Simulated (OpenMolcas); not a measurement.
**Cr²⁺ among point charges: CASSCF and CASPT2 levels and susceptibility**

How does a field of 4 point charges split the states of Cr²⁺, and what χT follows?

The numbers are computed with OpenMolcas 26.06 (state-averaged CASSCF and CASPT2, spin-orbit coupling by RASSI with atomic mean-field integrals), except any that are marked as measured or tabulated.

## Step 1: The atom as given

| Quantity | Value |
| --- | --- |
| Species | Cr²⁺ (chromium, Z = 24, 22 electrons) |
| Basis | ANO-RCC-VDZP [5s4p2d1f], 34 functions |
| Scalar Hamiltonian | DKH2, point nucleus |
| Inactive shells | 1s 2s 2p 3s 3p |
| Active space | 4 electrons in 5 orbitals (3d) |
| Some configurations of this space | 3d4 |
| Orbitals | optimised for each spin and parity, averaged over all roots |

Outer shells as boxes (Hund's rule):

3d4
```
3d [↑ ][↑ ][↑ ][↑ ][  ]
```

The ion sits among 4 point charges of -2 e arranged as a tetrahedron (Td), 1.98 Å from the ion.

The work runs as a chain of OpenMolcas steps in one folder; each step below is one input file. Labels, J, g values, rates, χT and fits are worked out afterwards by a script from the matrices that RASSI stores.

## Step 2: Basis and integrals

The input, a.inp:

```
&GATEWAY
Coord
1

Cr 0.0 0.0 0.0
Basis=ANO-RCC-VDZP
Group=NoSym
NoMove
AngMom=0.0 0.0 0.0
AMFI
XField
4 Angstrom 0
1.143154 1.143154 1.143154 -2.000000
1.143154 -1.143154 -1.143154 -2.000000
-1.143154 1.143154 -1.143154 -2.000000
-1.143154 -1.143154 1.143154 -2.000000
&SEWARD
```

Launch:

```console
> OMP_NUM_THREADS=1 MOLCAS_MEM=1689 MOLCAS_PROJECT=a pymolcas a.inp > a.log
```

Log:

```text
Basis set label: CR.ANO-RCC...5S4P2D1F.

      Electronic valence basis set:
      ------------------
      Associated Effective Charge  24.000000 au
      Associated Actual Charge     24.000000 au
      Nuclear Model: Point charge

      Shell  nPrim  nBasis  Cartesian Spherical Contaminant
         s      21       5        X
         p      15       4        X
         d      10       2                 X
         f       6       1                 X
                  Relativistic Douglas-Kroll-Hess integrals:
                    - DKH order of Hamiltonian: 2
                    - DKH order of Properties : 0
                  Atomic mean-field integrals
```

## Step 3: Reference wave functions, quintets, 5 roots

The input, a.inp:

```
&RASSCF
FileOrb=start.orb
Symmetry=1
Spin=5
nActEl=4 0 0
Inactive=9
Ras2=5
CIRoot=5 5 1
SDav=5
CIMx=300
Iter=120 100
PrWF=0.3
OrbListing=Nothing
MaxOrb=0
>>> COPY $Project.JobIph JOB001
```

Launch:

```console
> OMP_NUM_THREADS=1 MOLCAS_MEM=1689 MOLCAS_PROJECT=a pymolcas a.inp > a.log
```

start.orb holds the contracted functions of the basis, ordered by shell, or the orbitals of the step before.

Log, cut to the lines that bear on the results:

```text
[...]
      Number of active orbitals                  5
[...]
      Spin quantum number                      2.0
[...]
      Active orbitals                            5
[...]
      Number of CSFs                             5
      Number of root(s) required                 5
[...]
      Convergence after 11 iterations
[...]
      Natural orbitals and occupation numbers for root  1
      sym 1:   1.000000   1.000000   1.000000  -0.000000   1.000000
      Natural orbitals and occupation numbers for root  2
      sym 1:   1.000000   0.000000   1.000000   1.000000   1.000000
      Natural orbitals and occupation numbers for root  3
      sym 1:   0.000000   1.000000   1.000000   1.000000   1.000000
::    RASSCF root number  1 Total energy:  -1053.16491209
::    RASSCF root number  2 Total energy:  -1053.16491209
::    RASSCF root number  3 Total energy:  -1053.16491209
::    RASSCF root number  4 Total energy:  -1053.15528884
::    RASSCF root number  5 Total energy:  -1053.15528884
```

## Step 4: CASSCF: triplets, 45 roots

The input, a.inp:

```
&RASSCF
FileOrb=start.orb
Symmetry=1
Spin=3
nActEl=4 0 0
Inactive=9
Ras2=5
CIRoot=45 45 1
SDav=45
CIMx=300
Iter=120 100
PrWF=0.3
OrbListing=Nothing
MaxOrb=0
>>> COPY $Project.JobIph JOB002
```

Launch:

```console
> OMP_NUM_THREADS=1 MOLCAS_MEM=1689 MOLCAS_PROJECT=a pymolcas a.inp > a.log
```

Log, cut to the lines that bear on the results:

```text
[...]
      Number of active orbitals                  5
[...]
      Spin quantum number                      1.0
[...]
      Active orbitals                            5
[...]
      Number of CSFs                            45
      Number of root(s) required                45
[...]
      Convergence after  9 iterations
[...]
      Natural orbitals and occupation numbers for root  1
      sym 1:   0.713763   0.262352   1.538873   0.376003   1.109009
      Natural orbitals and occupation numbers for root  2
      sym 1:   0.265063   0.427562   1.181084   0.656482   1.469809
      Natural orbitals and occupation numbers for root  3
      sym 1:   0.616835   0.264553   1.232851   0.466575   1.419186
::    RASSCF root number  1 Total energy:  -1053.08241761
::    RASSCF root number  2 Total energy:  -1053.08241761
::    RASSCF root number  3 Total energy:  -1053.08241761
[...]
::    RASSCF root number 27 Total energy:  -1053.04794038
::    RASSCF root number 28 Total energy:  -1053.04794038
::    RASSCF root number 29 Total energy:  -1053.04794038
::    RASSCF root number 30 Total energy:  -1053.04612196
```

## Step 5: CASSCF: singlets, 50 roots

The input, a.inp:

```
&RASSCF
FileOrb=start.orb
Symmetry=1
Spin=1
nActEl=4 0 0
Inactive=9
Ras2=5
CIRoot=50 50 1
SDav=50
CIMx=300
Iter=120 100
PrWF=0.3
OrbListing=Nothing
MaxOrb=0
>>> COPY $Project.JobIph JOB003
```

Launch:

```console
> OMP_NUM_THREADS=1 MOLCAS_MEM=1689 MOLCAS_PROJECT=a pymolcas a.inp > a.log
```

Log, cut to the lines that bear on the results:

```text
[...]
      Number of active orbitals                  5
[...]
      Spin quantum number                      0.0
[...]
      Active orbitals                            5
[...]
      Number of CSFs                            50
      Number of root(s) required                50
[...]
      Convergence after  8 iterations
[...]
      Natural orbitals and occupation numbers for root  1
      sym 1:   1.823324   0.117784   0.117784   0.117784   1.823324
      Natural orbitals and occupation numbers for root  2
      sym 1:   1.171498   0.081541   0.271452   0.812279   1.663230
      Natural orbitals and occupation numbers for root  3
      sym 1:   1.709113   0.082545   0.220089   0.862648   1.125605
::    RASSCF root number  1 Total energy:  -1053.04836506
::    RASSCF root number  2 Total energy:  -1053.04285702
::    RASSCF root number  3 Total energy:  -1053.04285702
[...]
::    RASSCF root number 27 Total energy:  -1052.98940465
::    RASSCF root number 28 Total energy:  -1052.98940465
::    RASSCF root number 29 Total energy:  -1052.97095747
::    RASSCF root number 30 Total energy:  -1052.96726742
```

## Step 6: RASSI: spin-orbit coupling between the states

The input, a.inp:

```
&RASSI
NrOfJobIphs=3 5 45 50
1 2 3 4 5
1 2 3 4 5 6 7 8 9 10 11 12 13 14 15 16 17 18 19 20 21 22 23 24 25 26 27
28 29 30 31 32 33 34 35 36 37 38 39 40 41 42 43 44 45
1 2 3 4 5 6 7 8 9 10 11 12 13 14 15 16 17 18 19 20 21 22 23 24 25 26 27
28 29 30 31 32 33 34 35 36 37 38 39 40 41 42 43 44 45 46 47 48 49 50
IphNames
JOB001
JOB002
JOB003
EJob
SpinOrbit
DIPRint=1.0
SOCoupling=1000.0
Subsets=2
Property=9
'ANGMOM' 1 'ANGMOM' 2 'ANGMOM' 3 'MLTPL  1' 1 'MLTPL  1' 2 'MLTPL  1' 3
'AMFI' 1 'AMFI' 2 'AMFI' 3
SOProperty=3
'ANGMOM' 1 'ANGMOM' 2 'ANGMOM' 3
```

Launch:

```console
> OMP_NUM_THREADS=1 MOLCAS_MEM=1689 MOLCAS_PROJECT=a pymolcas a.inp > a.log
```

Log:

```text
SPIN-FREE ENERGIES:
  (Shifted by EMIN (a.u.) =      -1053.1649120933)

 SF State       Relative EMIN(au)   Rel lowest level(eV)    D:o, cm**(-1)      L_eff

     1             0.0000000000        0.0000000000              0.0000         1.9
     2             0.0000000000        0.0000000000              0.0000         1.9
     3             0.0000000000        0.0000000000              0.0000         1.9
     4             0.0096232574        0.2618621732           2112.0609         2.0
     5             0.0096232574        0.2618621732           2112.0609         2.0
     6             0.0824944785        2.2447891188          18105.4453         4.5
     7             0.0824944785        2.2447891188          18105.4453         4.5
     8             0.0824944785        2.2447891188          18105.4453         4.5
     9             0.0854492413        2.3251923090          18753.9407         4.8
    10             0.0854492413        2.3251923090          18753.9407         4.8
    11             0.0854492413        2.3251923090          18753.9407         4.8
    12             0.0903746648        2.4592199094          19834.9462         4.5
    13             0.0903746648        2.4592199094          19834.9462         4.5
    14             0.0903746648        2.4592199094          19834.9462         4.5
    15             0.0922535733        2.5103476146          20247.3190         4.8
    16             0.0922535733        2.5103476146          20247.3190         4.8
    17             0.0983263411        2.6755960463          21580.1375         2.7
    18             0.0983263411        2.6755960463          21580.1375         2.7
    19             0.0983263411        2.6755960463          21580.1375         2.7
    20             0.1016655133        2.7664595490          22313.0010         3.3
    21             0.1016655133        2.7664595490          22313.0010         3.3
    22             0.1016655133        2.7664595490          22313.0010         3.3
    23             0.1048747349        2.8537869186          23017.3438         3.2
    24             0.1048747349        2.8537869186          23017.3438         3.2
    25             0.1048747349        2.8537869186          23017.3438         3.2
    26             0.1076182693        2.9284422921          23619.4800         2.9
    27             0.1076867601        2.9303060233          23634.5120         3.7
    28             0.1076867601        2.9303060233          23634.5120         3.7
    29             0.1076867601        2.9303060233          23634.5120         3.7
    30             0.1112972516        3.0285525017          24426.9233         3.9
    31             0.1112972516        3.0285525017          24426.9233         3.9
    51             0.1165470299        3.1714062472          25579.1164         5.1
    33             0.1169717131        3.1829624643          25672.3236         3.7
    34             0.1169717131        3.1829624643          25672.3236         3.7
    32             0.1169717131        3.1829624643          25672.3236         3.7
    35             0.1187901309        3.2324441335          26071.4202         3.9
    52             0.1220550692        3.3212876322          26787.9913         5.4
    53             0.1220550692        3.3212876322          26787.9913         5.4
    54             0.1220550692        3.3212876322          26787.9913         5.4
    55             0.1275661459        3.4712516682          27997.5328         5.8
Eigenvalues of complex Hamiltonian:
   -----------------------------------
  (Shifted by EMIN (a.u.) =      -1053.1649120933)

 SO State       Relative EMIN(au)   Rel lowest level(eV)    D:o, cm**(-1)     J-value

     1            -0.0007909428        0.0000000000              0.0000         1.5
     2            -0.0006874699        0.0028156413             22.7097         1.6
     3            -0.0006874699        0.0028156413             22.7097         1.7
     4            -0.0006874699        0.0028156413             22.7097         1.6
     5            -0.0005917498        0.0054203189             43.7178         1.6
     6            -0.0005917498        0.0054203189             43.7178         1.9
     7            -0.0005917498        0.0054203189             43.7178         2.0
     8             0.0001269957        0.0249783798            201.4642         2.4
     9             0.0001269957        0.0249783798            201.4642         2.4
    10             0.0001923865        0.0267577536            215.8158         2.6
    11             0.0001923865        0.0267577536            215.8158         2.4
    12             0.0001923865        0.0267577536            215.8158         2.4
    13             0.0007373253        0.0415862938            335.4161         3.1
    14             0.0007373253        0.0415862938            335.4161         2.8
    15             0.0007373253        0.0415862938            335.4161         2.8
    16             0.0095962869        0.2826509193           2279.7334         2.4
    17             0.0096392053        0.2838187895           2289.1529         2.5
    18             0.0096392053        0.2838187895           2289.1529         2.4
    19             0.0096392053        0.2838187895           2289.1529         2.4
    20             0.0096813223        0.2849648499           2298.3965         2.6
    21             0.0096813223        0.2849648499           2298.3965         2.4
    22             0.0097171720        0.2859403705           2306.2646         3.0
    23             0.0097171720        0.2859403705           2306.2646         3.0
    24             0.0097171720        0.2859403705           2306.2646         1.6
    25             0.0097527300        0.2869079539           2314.0687         2.6
    26             0.0815085321        2.2394827992          18062.6469         2.9
    27             0.0820628871        2.2545675676          18184.3138         3.4
    28             0.0820628871        2.2545675676          18184.3138         3.0
    29             0.0820628871        2.2545675676          18184.3138         3.4
    30             0.0826816941        2.2714061634          18320.1262         3.2
    31             0.0826816941        2.2714061634          18320.1262         4.3
    32             0.0827784676        2.2740395056          18341.3655         4.0
    33             0.0827784676        2.2740395056          18341.3655         3.8
    34             0.0827784676        2.2740395056          18341.3655         4.2
    35             0.0851248177        2.3378869453          18856.3299         3.7
    36             0.0851248177        2.3378869453          18856.3299         3.6
    37             0.0851248177        2.3378869453          18856.3299         3.7
    38             0.0852592990        2.3415463675          18885.8451         3.8
    39             0.0852592990        2.3415463675          18885.8451         3.9
    40             0.0856484898        2.3521367891          18971.2626         4.2
    41             0.0856484898        2.3521367891          18971.2626         4.5
Weights of the five most important spin-orbit-free states for each spin-orbit state.

 SO State  Total energy (au)           Spin-free states, spin, and weights
 -------------------------------------------------------------------------------------------------------
    1        -0.000791       3 2.0  0.3272    1 2.0  0.3272    2 2.0  0.3272    4 2.0  0.0089    5 2.0  0.0089
    2        -0.000687       3 2.0  0.4821    1 2.0  0.2835    2 2.0  0.2237    4 2.0  0.0053    5 2.0  0.0048
    3        -0.000687       2 2.0  0.4262    3 2.0  0.3311    1 2.0  0.2320    5 2.0  0.0072    4 2.0  0.0030
    4        -0.000687       1 2.0  0.4738    2 2.0  0.3394    3 2.0  0.1761    4 2.0  0.0069    5 2.0  0.0033
    5        -0.000592       3 2.0  0.4680    1 2.0  0.3011    2 2.0  0.2286    5 2.0  0.0018    4 2.0  0.0001
    6        -0.000592       1 2.0  0.3601    2 2.0  0.3573    3 2.0  0.2803    4 2.0  0.0013    5 2.0  0.0006
    7        -0.000592       2 2.0  0.4118    1 2.0  0.3365    3 2.0  0.2494    4 2.0  0.0015    5 2.0  0.0005
    8         0.000127       3 2.0  0.5072    1 2.0  0.3155    2 2.0  0.1665    5 2.0  0.0052    4 2.0  0.0052
    9         0.000127       2 2.0  0.4929    1 2.0  0.3439    3 2.0  0.1523    5 2.0  0.0052    4 2.0  0.0052
   10         0.000192       3 2.0  0.4884    1 2.0  0.2881    2 2.0  0.2193    4 2.0  0.0039   21 1.0  0.0001
   11         0.000192       1 2.0  0.4371    3 2.0  0.2908    2 2.0  0.2678    5 2.0  0.0030    4 2.0  0.0010
   12         0.000192       2 2.0  0.5086    1 2.0  0.2705    3 2.0  0.2166    5 2.0  0.0029    4 2.0  0.0010
```

These steps: 25 s of run time, 1 thread, shared host.

States without spin-orbit coupling:

| state | degeneracy | E (cm-1) | free-ion L (%) |
| --- | --- | --- | --- |
| 5T2 | 3 | 0 | D (100) |
| 5E | 2 | 2112 | D (100) |
| 3T1 | 3 | 18105 | H (82) |
| 3T2 | 3 | 18754 | H (94) |
| 3T1 | 3 | 19835 | H (75) |
| 3E | 2 | 20247 | H (93) |
| 3T1 | 3 | 21580 | P (63) |
| 3T2 | 3 | 22313 | F (69) |
| 3T1 | 3 | 23017 | F (52) |
| 3A2 | 1 | 23619 | F (100) |
| 3T2 | 3 | 23635 | G (74) |
| 3E | 2 | 24427 | G (92) |
| 1A1 | 1 | 25579 | I (60) |
| 3T1 | 3 | 25672 | G (79) |
| 3A1 | 1 | 26071 | G (100) |
| 1T1 | 3 | 26788 | I (76) |
| 1T2 | 3 | 27998 | I (97) |
| 1E | 2 | 29037 | G (52) |
| 1A1 | 1 | 29711 | G (50) |
| 1T2 | 3 | 29896 | I (88) |
| 1A2 | 1 | 29936 | I (99) |
| 1T1 | 3 | 30569 | G (76) |
| 3T2 | 3 | 30711 | D (99) |
| 1E | 2 | 31460 | I (53) |

With spin-orbit coupling:

```tsv
E (cm-1)	Degeneracy	Label	2S+1
0.0	1	A1	5
22.7	3	T1	5
43.7	3	T2	5
201.5	2	E	5
215.8	3	T1	5
335.4	3	T2	5
2280	1	A2	5
2289	3	T2	5
2298	2	E	5
2306	3	T1	5
2314	1	A1	5
18063	1	A1	3
18184	3	T1	3
18320	2	E	3
18341	3	T2	3
18856	3	T1	3
18886	2	E	3
18971	3	T2	3
19018	1	A2	3
19933	3	T2	3
19951	2	E	3
19994	3	T1	3
20053	1	A1	3
20412	3	T1	3
```

The table of states holds 24 of 43 computed; the rest, higher up, is left out.

Powder χT (cm³ K/mol): 0.17 at 2 K, 0.44 at 5 K, 0.83 at 10 K, 1.26 at 20 K, 1.62 at 50 K, 1.93 at 100 K, 2.16 at 150 K, 2.34 at 200 K, 2.48 at 250 K, 2.58 at 300 K.

A ligand-field fit to the states below 45000 cm-1 gives 10Dq = -2081 cm-1, B = 953 cm-1 and C = 3719 cm-1 (C/B = 3.90), with a deviation of 163 cm-1.

Orbitals of the lowest block (energies include the constant potential of the surroundings):

| shell | space | energy (hartree) | mean occupation | ⟨r²⟩ (bohr²) |
| --- | --- | --- | --- | --- |
| 1s | inactive | -220.7652 | 2.000 | 0.00539 |
| 2s | inactive | -25.3223 | 2.000 | 0.100 |
| 2p | inactive | -20.9598 | 6.000 | 0.0824 |
| 3s | inactive | -2.0902 | 2.000 | 0.929 |
| 3p | inactive | -0.7995 | 6.000 | 1.08 |
| 3d | RAS2 |  | 4.000 | 2.17 |

(Continued in part 2 of 2.)

Cost: of two timed runs behind this, the shorter took 11 s of wall time and the longer 25 s, on one thread (processor not recorded).
